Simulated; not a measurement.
# Cu on a CoSi₂(111) slab cut from the Fm-3m phase: a probe moved over the surface at fixed height, part 2 of 4

How does the energy of Cu on a CoSi₂(111) slab cut from the Fm-3m phase (6 atoms of substrate and one adsorbate in a 1 × 1 cell) change over two coordinates at once? A grid of runs gives the map.

DFT PBE+D3(BJ), scalar-relativistic, plane waves, PAW.

### 4 The run at (2/6, 4/6) of the map's two axes

Contents of input.yaml:

```yaml
crystal:
  lattice:
    - [3.7509472838, 0.0, 0.0]
    - [-1.8754736419, 3.2484156361, 0.0]
    - [0.0, 0.0, 21.9234027988]
  atoms:
    - { symbol: Si, position: [0.0, 0.0, 0.1824534283] }
    - { symbol: Co, position: [0.6666666667, 0.3333333333, 0.2173777015] }
    - { symbol: Si, position: [0.3333333333, 0.6666666667, 0.2523019746] }
    - { symbol: Si, position: [0.6666666667, 0.3333333333, 0.3209237326] }
    - { symbol: Co, position: [0.3333333333, 0.6666666667, 0.3578303649] }
    - { symbol: Si, position: [0.0, 0.0, 0.3887810153] }
    - { symbol: Cu, position: [0.3333333333, 0.6666666667, 0.5438664293] }
basis:
  ecutwfc: 420
kpoints:
  mp_grid: { grid: [9, 9, 1] }
hamiltonian:
  xc: pbe
  pseudopotentials: { kind: paw, paw: { folder: soft_1 } }
  dispersion: d3bj
scf:
  occupations: { method: gaussian, width: 0.1 }
output:
  forces: true
  eigenvalues: true
  write_density: true
  write_potential: true
  elf: true
  volumetric_format: npy
efield:
  axis: 3
  dipole_correction: true
  ramp_width: 0.04
```

Command:

```sh
> dft run input.yaml --threads 1 --pin off --max-ram 3072MiB --backend cpu --events-out ev --progress --plain --runs-dir out
```

What it wrote:

```text
Warning: RAYON_NUM_THREADS=1 ignored (pool sized by the plan → 1); use --threads N
Engine: dft, aarch64-unknown-linux-gnu
Pseudopotentials: kind: paw
Pseudopotential: Si, paw, valence charge 4, recommended cutoff 420 eV (normal), <dir>
Pseudopotential: Co, paw, valence charge 17, recommended cutoff 420 eV (normal), <dir>
Pseudopotential: Cu, paw, valence charge 19, recommended cutoff 420 eV (normal), <dir>
Functional definition: PBE
  parameter kappa = 0.804
  parameter beta = 0.06672455060314922
  exchange = pbe_x(kappa = kappa, mu = beta*pi^2/3)
  correlation = pbe_c(beta = beta)
Crystal: 7 atoms, lattice volume = 267.129 Å³
Basis set: ecut = 420 eV, 5245 PW (Γ), exchange–correlation on 54×54×300 points (8 copies of the dense FFT grid, shifted against one another)
Bands: 42, of which v1, the nominal top of the filled ones, is band 35 counted from 1 (34 counted from 0)
Symmetry: 6 space group operations
Space group: P3m1 (ITA 156), of the structure as read, at distance tolerance 6.4e-5 Å
k-points: 12 of 81 (time reversal used)
Non-local potential: Si, projectors of the file, l = 0: 2, l = 1: 2, l = 2: 1
Non-local potential: Co, projectors of the file, l = 0: 3, l = 1: 2, l = 2: 3, l = 3: 1
Non-local potential: Cu, projectors of the file, l = 0: 3, l = 1: 2, l = 2: 3, l = 3: 1
PAW form: soft (Blöchl's): semilocal exchange-correlation on the pseudo side does not see the compensation charge
PAW one-centre angular grid: Si, 110 points (default); XC on 64 Gauss nodes
PAW one-centre angular grid: Co, 590 points (default); XC on 64 Gauss nodes
PAW one-centre angular grid: Cu, 590 points (default); XC on 64 Gauss nodes
Initial wavefunctions: pseudopotential atomic-orbital guess
Functional: x = pbe(κ = 0.804, μ = 0.2195149727645171), c = pbe(β = 0.06672455060314922)
SCF iter   1: F=—  HF=-19436.491644 eV  |F-HF|=—  |Δ(HF+E_count)|=         —  Δρ=4.38e-1  dr2=1.34e3  ethr=3.10e-3  p=0.000 e·Å  D=2.22e-8 V/Å  ΔV_dip=-0.00 eV  dr2_dipole=4.69e2  V_vac-E_F(+/−)=5.13/5.13 eV  ⟨swp⟩=10.9  Hψ=2695  notcnv=0
efield: sawtooth ramp at fractional position 0.8432 (placed from the atoms, in the widest stretch of the axis that holds none; the zero of the levels goes with the place), width 0.0400; the density the first Hamiltonian is built on has a dipole p = 0.000 e·Å; the dipole correction subtracts the counter field D = 2.22e-8 V/Å, which shifts the + side's vacuum level by -0.00 eV against the − side's; the planar-averaged density in the ramp window peaks in size at 1.1e-5 e/Å³
preconditioner: auto → LDOS  [metal: Δε(μ)=0.006 eV  Ē_g=6.762 eV  σ=0.100 eV  W_gap=0.03  n_scr=56 (ndim 8)  ℏωp=15.2 eV  f_vac=0.491  D(μ)=30.11/eV (n_scr^D=432)  β→1.0]
SCF iter   2: F=—  HF=-19434.379046 eV  |F-HF|=—  |Δ(HF+E_count)|=    2.11e0  Δρ=3.43e-1  dr2=3.62e2  ethr=3.10e-3  p=-0.009 e·Å  D=-6.26e-3 V/Å  ΔV_dip=0.14 eV  dr2_dipole=4.40e1  V_vac-E_F(+/−)=2.42/2.27 eV  ⟨swp⟩=8.1  Hψ=1679  notcnv=0  defer=1
SCF iter   3: F=—  HF=-19430.422546 eV  |F-HF|=—  |Δ(HF+E_count)|=    3.96e0  Δρ=2.70e-1  dr2=2.20e2  ethr=3.10e-3  p=-0.007 e·Å  D=-4.79e-3 V/Å  ΔV_dip=0.11 eV  dr2_dipole=3.02e1  V_vac-E_F(+/−)=3.19/3.08 eV  ⟨swp⟩=3.9  Hψ=1461  notcnv=0  defer=18
SCF iter   4: F=—  HF=-19422.737529 eV  |F-HF|=—  |Δ(HF+E_count)|=    7.69e0  Δρ=9.28e-2  dr2=4.36e1  ethr=3.10e-3  p=0.112 e·Å  D=7.59e-2 V/Å  ΔV_dip=-1.66 eV  dr2_dipole=1.59e1  V_vac-E_F(+/−)=3.59/5.25 eV  ⟨swp⟩=4.8  Hψ=1285  notcnv=0  defer=16
SCF iter   5: F=—  HF=-19422.335719 eV  |F-HF|=—  |Δ(HF+E_count)|=   4.02e-1  Δρ=5.74e-2  dr2=1.76e1  ethr=3.10e-3  p=0.083 e·Å  D=5.62e-2 V/Å  ΔV_dip=-1.23 eV  dr2_dipole=7.21e0  V_vac-E_F(+/−)=4.56/5.79 eV  ⟨swp⟩=3.5  Hψ=818  notcnv=0  defer=22
SCF iter   6: F=—  HF=-19421.606441 eV  |F-HF|=—  |Δ(HF+E_count)|=   7.29e-1  Δρ=3.69e-2  dr2=3.87e0  ethr=3.10e-3  p=0.040 e·Å  D=2.72e-2 V/Å  ΔV_dip=-0.60 eV  dr2_dipole=8.22e-1  V_vac-E_F(+/−)=5.06/5.65 eV  ⟨swp⟩=3.4  Hψ=877  notcnv=0  defer=21
SCF iter   7: F=—  HF=-19421.085698 eV  |F-HF|=—  |Δ(HF+E_count)|=   5.21e-1  Δρ=2.23e-2  dr2=1.40e0  ethr=3.10e-3  p=0.040 e·Å  D=2.73e-2 V/Å  ΔV_dip=-0.60 eV  dr2_dipole=1.10e-1  V_vac-E_F(+/−)=4.77/5.37 eV  ⟨swp⟩=2.8  Hψ=1034  notcnv=0  defer=21
SCF iter   8: F=—  HF=-19421.030068 eV  |F-HF|=—  |Δ(HF+E_count)|=   5.56e-2  Δρ=5.39e-3  dr2=5.49e-2  ethr=2.03e-3  p=0.020 e·Å  D=1.38e-2 V/Å  ΔV_dip=-0.30 eV  dr2_dipole=1.44e-3  V_vac-E_F(+/−)=4.80/5.10 eV  ⟨swp⟩=2.0  Hψ=735  notcnv=0  defer=22
SCF iter   9: F=—  HF=-19421.037079 eV  |F-HF|=—  |Δ(HF+E_count)|=   7.01e-3  Δρ=2.86e-3  dr2=5.18e-2  ethr=7.95e-5  p=0.018 e·Å  D=1.20e-2 V/Å  ΔV_dip=-0.26 eV  dr2_dipole=2.38e-2  V_vac-E_F(+/−)=4.80/5.06 eV  ⟨swp⟩=2.2  Hψ=822  notcnv=0  defer=22
SCF iter  10: F=—  HF=-19421.038293 eV  |F-HF|=—  |Δ(HF+E_count)|=   1.21e-3  Δρ=1.59e-3  dr2=6.27e-3  ethr=7.51e-5  p=0.014 e·Å  D=9.37e-3 V/Å  ΔV_dip=-0.21 eV  dr2_dipole=6.28e-6  V_vac-E_F(+/−)=4.78/4.99 eV  ⟨swp⟩=2.0  Hψ=749  notcnv=0  defer=20
SCF iter  11: F=—  HF=-19421.038323 eV  |F-HF|=—  |Δ(HF+E_count)|=   3.03e-5  Δρ=7.65e-4  dr2=1.66e-3  ethr=9.09e-6  p=0.012 e·Å  D=8.32e-3 V/Å  ΔV_dip=-0.18 eV  dr2_dipole=6.52e-5  V_vac-E_F(+/−)=4.78/4.97 eV  ⟨swp⟩=1.6  Hψ=551  notcnv=0  defer=20
SCF iter  12: F=—  HF=-19421.038240 eV  |F-HF|=—  |Δ(HF+E_count)|=   8.37e-5  Δρ=1.59e-4  dr2=1.09e-4  ethr=2.40e-6  p=0.012 e·Å  D=7.93e-3 V/Å  ΔV_dip=-0.17 eV  dr2_dipole=1.64e-5  V_vac-E_F(+/−)=4.78/4.96 eV  ⟨swp⟩=1.7  Hψ=596  notcnv=0  defer=20
SCF iter  13: F=—  HF=-19421.038262 eV  |F-HF|=—  |Δ(HF+E_count)|=   2.22e-5  Δρ=9.56e-5  dr2=2.14e-5  ethr=1.58e-7  p=0.012 e·Å  D=7.85e-3 V/Å  ΔV_dip=-0.17 eV  dr2_dipole=2.01e-6  V_vac-E_F(+/−)=4.78/4.95 eV  ⟨swp⟩=2.2  Hψ=709  notcnv=0  defer=20
SCF iter  14: F=—  HF=-19421.038271 eV  |F-HF|=—  |Δ(HF+E_count)|=   8.64e-6  Δρ=2.09e-5  dr2=1.03e-6  ethr=3.10e-8  p=0.012 e·Å  D=7.86e-3 V/Å  ΔV_dip=-0.17 eV  dr2_dipole=1.52e-7  V_vac-E_F(+/−)=4.78/4.95 eV  ⟨swp⟩=2.1  Hψ=638  notcnv=0  defer=20
SCF iter  15: F=-19421.038271 eV  HF=-19421.038271 eV  |F-HF|=4.83e-8  |Δ(HF+E_count)|=   4.81e-7  Δρ=3.99e-6  dr2=7.96e-8  ethr=1.45e-10  p=0.012 e·Å  D=7.86e-3 V/Å  ΔV_dip=-0.17 eV  dr2_dipole=2.21e-8  V_vac-E_F(+/−)=4.78/4.95 eV  ⟨swp⟩=23.4  Hψ=5111  notcnv=0
SCF 1 converged in 15 iterations: F = -19421.038271 eV  dr2 = 7.96e-8
WARN: The output density's exchange-correlation potential varies sharply where the density is thin. Do not read a vacuum level from v_tot or v_xc, or from such a field of the output density. On a cell that repeats whose density bears no net charge and no dipole along the vacuum's axis use v_es (v_loc + v_h of the components); under efield.dipole_correction with no amplitude use v_es + v_field, which holds any external_charges[].barrier, or the levels of the report's work_function block, which leave it out; under a non-zero efield.amplitude the vacuum is tilted and has no level; on a cell that repeats and bears such a dipole with no correction it is tilted too, and efield.dipole_correction with no amplitude gives each side of its ramp a level where efield: is served; in a cell that repeats whose density bears a net charge (total_charge, or a fill off its count) it is curved and has none; of a slab under crystal.periodic whose density bears no net charge use v_es, which has a level on each side, short of where the two are joined; of another it falls or rises all the way out and has none; of a slab beside external_charges read slab_vacuum_level instead, which it has where they leave it neutral. The grid or the basis barely resolves most such structure, and the values can differ between equally converged runs; as a rule a tighter scf.convergence.dr2_threshold does not remove it. Where the density itself ripples (under the LDA too) a higher basis.ecutwfc lessens it. The files hold the spikes' plane waves up to the density's cutoff. Files: v_tot_of_output_density and the like, and their columns of v_z.tsv (output.write_potential); v_xc_of_output_density and the like, and their columns of v_comp_z.tsv (output.write_potential_components). Measured: with its Gaussian average of σ = 0.25 Å subtracted twice, the exchange-correlation potential is over 0.1 eV at 42 of the grid points where the equally averaged density (valence and model cores) is under 1e-3 e/Å³, and 0.175 eV at the most among them, at an averaged density of 3.4e-8 e/Å³. The input density's (outcome.potential() and, of a run that writes arrays, v_tot and v_xc) is over 0.1 eV, so measured, at 119 points of its own thin density, 0.161 eV at the most. See output.write_potential in the manual, Limitations
SCF converged after 15 iterations
Free energy (F): -19421.038271 eV
Harris-Foulkes:  -19421.038271 eV  (|F-HF|=4.83e-8)
Internal energy: -19421.013972 eV  (E = F + TS)
E sigma→0 (E₀):  -19421.026121 eV
Entropy (-TS):   -0.024299 eV (-3.471 meV/atom)
Fermi energy:    1.175861 eV
Dipole field:    D = 0.007683 V/Å  (p = 0.011341 e·Å, saw-weighted, corrected)
Work function:   Φ+ = 4.7840 eV   Φ− = 4.9524 eV
Levels:          The Fermi level and band energies are counted from a zero that moves with the ramp; work functions are not
--- Per-component energies (eV) ---
  E_band       = -1756.980135
  E_kinetic    = 1017.614259
  E_local      = -53953.829271  (includes V_loc(G=0)·N_el)
  E_nonlocal   = 1871.938387
  E_hartree    = 25859.302080
  E_xc         = -477.903391
  E_vxc        = -515.531943  (∫ρ·V_xc dr)
  E_paw        = -7024.441946  (= ΣΔE_a)
  E_vpaw       = -1895.822408  (= ΣTr[D̂ρ^β])
  E_aug_tail   = 0.000981  (compensation charges beyond the density's cutoff)
  E_efield     = 0.000044  (sawtooth field / dipole correction)
  E_vefield    = 0.062101  (∫n·V_field dr)
  E_ewald      = 13288.447976
  E_disp       = -2.143090  (pairwise vdW)
  E_smearing   = -0.024299  (= −TS)
  E_closure    = 0.000000  (closes the sum)
  Σ components = -19421.038271   (vs F -19421.038271, Δ=0.00e0)
--- Forces (eV/Å), atoms counted from 1 ---
  atom   1  Si    -0.00000000    -0.00000000     0.39724349
  atom   2  Co     0.00000000    -0.00000000    -0.60615805
  atom   3  Si     0.00000000    -0.00000000     0.21752654
  atom   4  Si     0.00000000     0.00000000    -0.01988810
  atom   5  Co     0.00000000     0.00000000     0.25561124
  atom   6  Si     0.00000000     0.00000000     0.23620720
  atom   7  Cu     0.00000000    -0.00000000    -0.48051120
  max |Σ_I F_I| component: 3.11e-5 eV/Å
--- Band table (eV; the first three rows and the last of 12) ---
  k-point 0: bands = ["-109.3994", "-93.4757", "-93.4626", "-66.8483", "-66.8483", "-66.7816", "-56.8306", "-56.8306", "-56.8062", "-56.8062", "-56.7302", "-56.7234", "-11.3905", "-9.3636", "-5.9923", "-2.6571", "-2.6571", "-2.5273", "-2.3831", "-2.3831", "-1.6762", "-0.6717", "-0.6357", "-0.6357", "-0.3236", "-0.3236", "0.1618", "0.2645", "0.2645", "0.4253", "0.4253", "0.4412", "2.1619", "2.1619", "3.2139", "3.6519", "4.0818", "4.0818", "4.2679", "4.5926", "5.2303", "5.2303"]
  k-point 1: bands = ["-109.3994", "-93.4757", "-93.4626", "-66.8483", "-66.8483", "-66.7816", "-56.8309", "-56.8306", "-56.8065", "-56.8063", "-56.7302", "-56.7233", "-11.2223", "-9.1957", "-5.9023", "-3.2730", "-2.6465", "-2.6217", "-2.2659", "-2.1153", "-1.6018", "-0.8558", "-0.7321", "-0.5198", "-0.2908", "-0.2657", "0.0350", "0.2544", "0.2868", "0.3963", "0.4214", "0.4555", "1.4389", "1.7840", "2.8591", "3.3082", "3.4772", "3.6261", "4.2120", "4.7235", "5.1691", "5.7368"]
  k-point 2: bands = ["-109.3994", "-93.4757", "-93.4626", "-66.8485", "-66.8483", "-66.7816", "-56.8316", "-56.8308", "-56.8072", "-56.8064", "-56.7301", "-56.7233", "-10.7234", "-8.7028", "-5.7079", "-4.2593", "-3.1987", "-2.5979", "-1.9562", "-1.8716", "-1.5904", "-1.1083", "-0.8854", "-0.4024", "-0.2631", "-0.2043", "0.0579", "0.2626", "0.3446", "0.3470", "0.4114", "0.4722", "0.7833", "1.0981", "1.1710", "2.3360", "3.1757", "3.3808", "4.5636", "4.7831", "5.4455", "5.7735"]
  k-point 11: bands = ["-109.3994", "-93.4756", "-93.4625", "-66.8486", "-66.8486", "-66.7816", "-56.8323", "-56.8322", "-56.8079", "-56.8079", "-56.7299", "-56.7232", "-7.4779", "-7.4342", "-6.8433", "-6.1091", "-3.9672", "-3.9195", "-3.2035", "-2.0137", "-1.9492", "-0.9937", "-0.7787", "-0.7316", "-0.3485", "-0.1718", "-0.0959", "-0.0168", "0.2765", "0.2809", "0.3098", "0.3112", "0.3844", "1.2242", "1.2615", "1.8525", "2.1682", "2.9243", "4.5210", "4.8152", "5.0420", "5.5721"]
```

It took 23 s on 1 thread of Arm Neoverse V2, shared host; peak memory 0.47 GiB.

Read from this run: work function 4.78 eV (top face), 4.95 eV (bottom face); dipole along +c 0.011 e·Å per cell.

Plane-averaged electrostatic potential energy of an electron across the slab, counted from the Fermi level:

z (Å), V (eV) and a bar:
```
     0.00       4.95 ##############################
     0.29       4.95 ##############################
     0.58       4.95 ##############################
     1.17       4.94 ##############################
     1.46       4.92 ##############################
     1.75       4.87 ##############################
     2.05       4.78 ##############################
     2.63       4.08 #############################
     2.92       3.05 ###########################
     3.22       0.85 #######################
     3.51      -2.98 #################
     4.09      -8.65 #######
     4.38     -12.31 #
     4.68     -12.53 #
     4.97     -12.82 #
     5.55      -7.58 #########
     5.85      -5.90 ############
     6.14      -4.23 ###############
     6.43      -4.25 ###############
     7.02      -7.27 ##########
     7.31     -11.00 ####
     7.60     -12.86 
     7.89     -13.15 
     8.48      -9.22 #######
     8.77      -5.66 ############
     9.06      -2.58 ##################
     9.35       1.32 ########################
     9.94       4.22 #############################
    10.23       4.50 #############################
    10.52       4.33 #############################
    10.82       3.71 ############################
    11.40      -1.77 ###################
    11.69      -5.53 #############
    11.98      -6.57 ###########
    12.28      -4.21 ###############
    12.86       2.84 ##########################
    13.15       3.85 ############################
    13.45       4.32 #############################
    13.74       4.55 #############################
    14.32       4.73 ##############################
    14.62       4.76 ##############################
    14.91       4.77 ##############################
    15.20       4.78 ##############################
    15.78       4.78 ##############################
    16.08       4.78 ##############################
    16.37       4.78 ##############################
    16.66       4.78 ##############################
    17.25       4.78 ##############################
    17.54       4.78 ##############################
    17.83       4.78 ##############################
```

Density in a lattice plane of the grid's cell (edges 3.75 and 21.92 Å, at 0.667 of the third edge), which holds Si and Co and Cu.

Ten even steps from ' ' (-0.01 e/Å³) to '@' (52.06 e/Å³):
```
            
            
            
            
            
            
            
            
    @@      
            
            
            
    **      
            
            
            
            
            
            
            
```
Columns run along the first of these edges and rows up along the second, over one cell in 6 and 20 even steps from the bottom left corner. Atoms in the plane (fractional): Si at (0.33, 0.25), Co at (0.33, 0.36), Cu at (0.33, 0.54).

ELF in the same plane.

Values, 12 rows by 6 columns:
```
0.00 0.00 0.00 0.00 0.00 0.00
0.00 0.00 0.00 0.00 0.00 0.00
0.00 0.00 0.00 0.00 0.00 0.00
0.02 0.04 0.04 0.04 0.02 0.01
0.15 0.15 0.17 0.15 0.15 0.14
0.12 0.14 0.15 0.14 0.12 0.08
0.59 0.32 0.16 0.31 0.59 0.60
0.52 0.22 0.36 0.23 0.51 0.61
0.52 0.50 0.44 0.50 0.52 0.29
0.63 0.19 0.05 0.19 0.62 0.79
0.06 0.01 0.00 0.01 0.06 0.11
0.00 0.00 0.00 0.00 0.00 0.00
```
Columns run along the first of these edges and rows up along the second, over one cell in 6 and 12 even steps from the bottom left corner. Atoms in the plane (fractional): Si at (0.33, 0.25), Co at (0.33, 0.36), Cu at (0.33, 0.54).

Both are smooth fields of the valence electrons: close to the nuclei they are not physical.

Maxima of ELF outside the ion cores: 0.88 beside Si, off the lines to its neighbours, 1.0 Å from Si; 0.75 on the Si–Co line, 0.9 Å from Si.

[end of part 2 of 4]
